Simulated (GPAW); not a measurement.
Crystal: TiNbB4.

```
Nb Ti B
1.0
     3.07106    0.00000    0.00000
    -1.53553    2.65962    0.00000
     0.00000    0.00000    6.56529
Nb Ti B
1 1 4
Direct
  0.00000 0.00000 0.00000
  0.00000 0.00000 0.50000
  0.66667 0.33333 0.25923
  0.66667 0.33333 0.74077
  0.33333 0.66667 0.25923
  0.33333 0.66667 0.74077
```

The cell comes from a database or a generator and needn't be the stable form of this composition.

* Program: GPAW 26.7.0
* Task: single point
* Functional: PBEsol
* Potentials or basis: PAW data sets generated in the run's folder for this functional
* Cutoff: 800 eV
* Basis: pw
* k mesh: 10 × 10 × 4
* Occupations: fermi-dirac, width 0.05 eV
* Spin: no spin polarisation

On this cell: pressure -6.6 GPa; largest force 0.145 eV/Å; band gap on the k mesh none (metal or under the smearing width).

The same run follows on a disturbed copy (atoms moved at random, drawn with an rms of 0.05 Å):

```
Nb Ti B
1.0
     3.07106    0.00000    0.00000
    -1.53553    2.65962    0.00000
     0.00000    0.00000    6.56529
Nb Ti B
1 1 4
Direct
  0.98867 0.99008 0.99831
  0.98951 0.97841 0.49845
  0.67014 0.33430 0.26019
  0.67421 0.33946 0.74099
  0.32938 0.68420 0.26329
  0.33508 0.65521 0.73781
```

Question: What does the disturbed cell give?

Answer: The energy (extrapolated to zero smearing) moves by +18.0 meV/atom; pressure -6.1 GPa; largest force 1.339 eV/Å; band gap on the k mesh none (metal or under the smearing width).

Forces in eV/Å, atoms in the order of the input:
```
Nb   0.253  0.417  0.189
Ti  -0.030  0.927  0.225
B   -0.539  0.142 -0.250
B   -0.053 -0.828  0.064
B    0.680 -1.014 -0.550
B   -0.311  0.356  0.323
```

Stress tensor (GPa, compression positive):
```
-5.34 -0.01  0.02
-0.01 -4.94  0.19
 0.02  0.19 -7.97
```

Of two timed runs behind this (PBEsol single point; inputs of 6 atoms), the shorter took 50 s of wall time and the longer 3.8 min, on one thread of AMD EPYC 9R45 (Zen 5). The hosts were shared with other jobs.
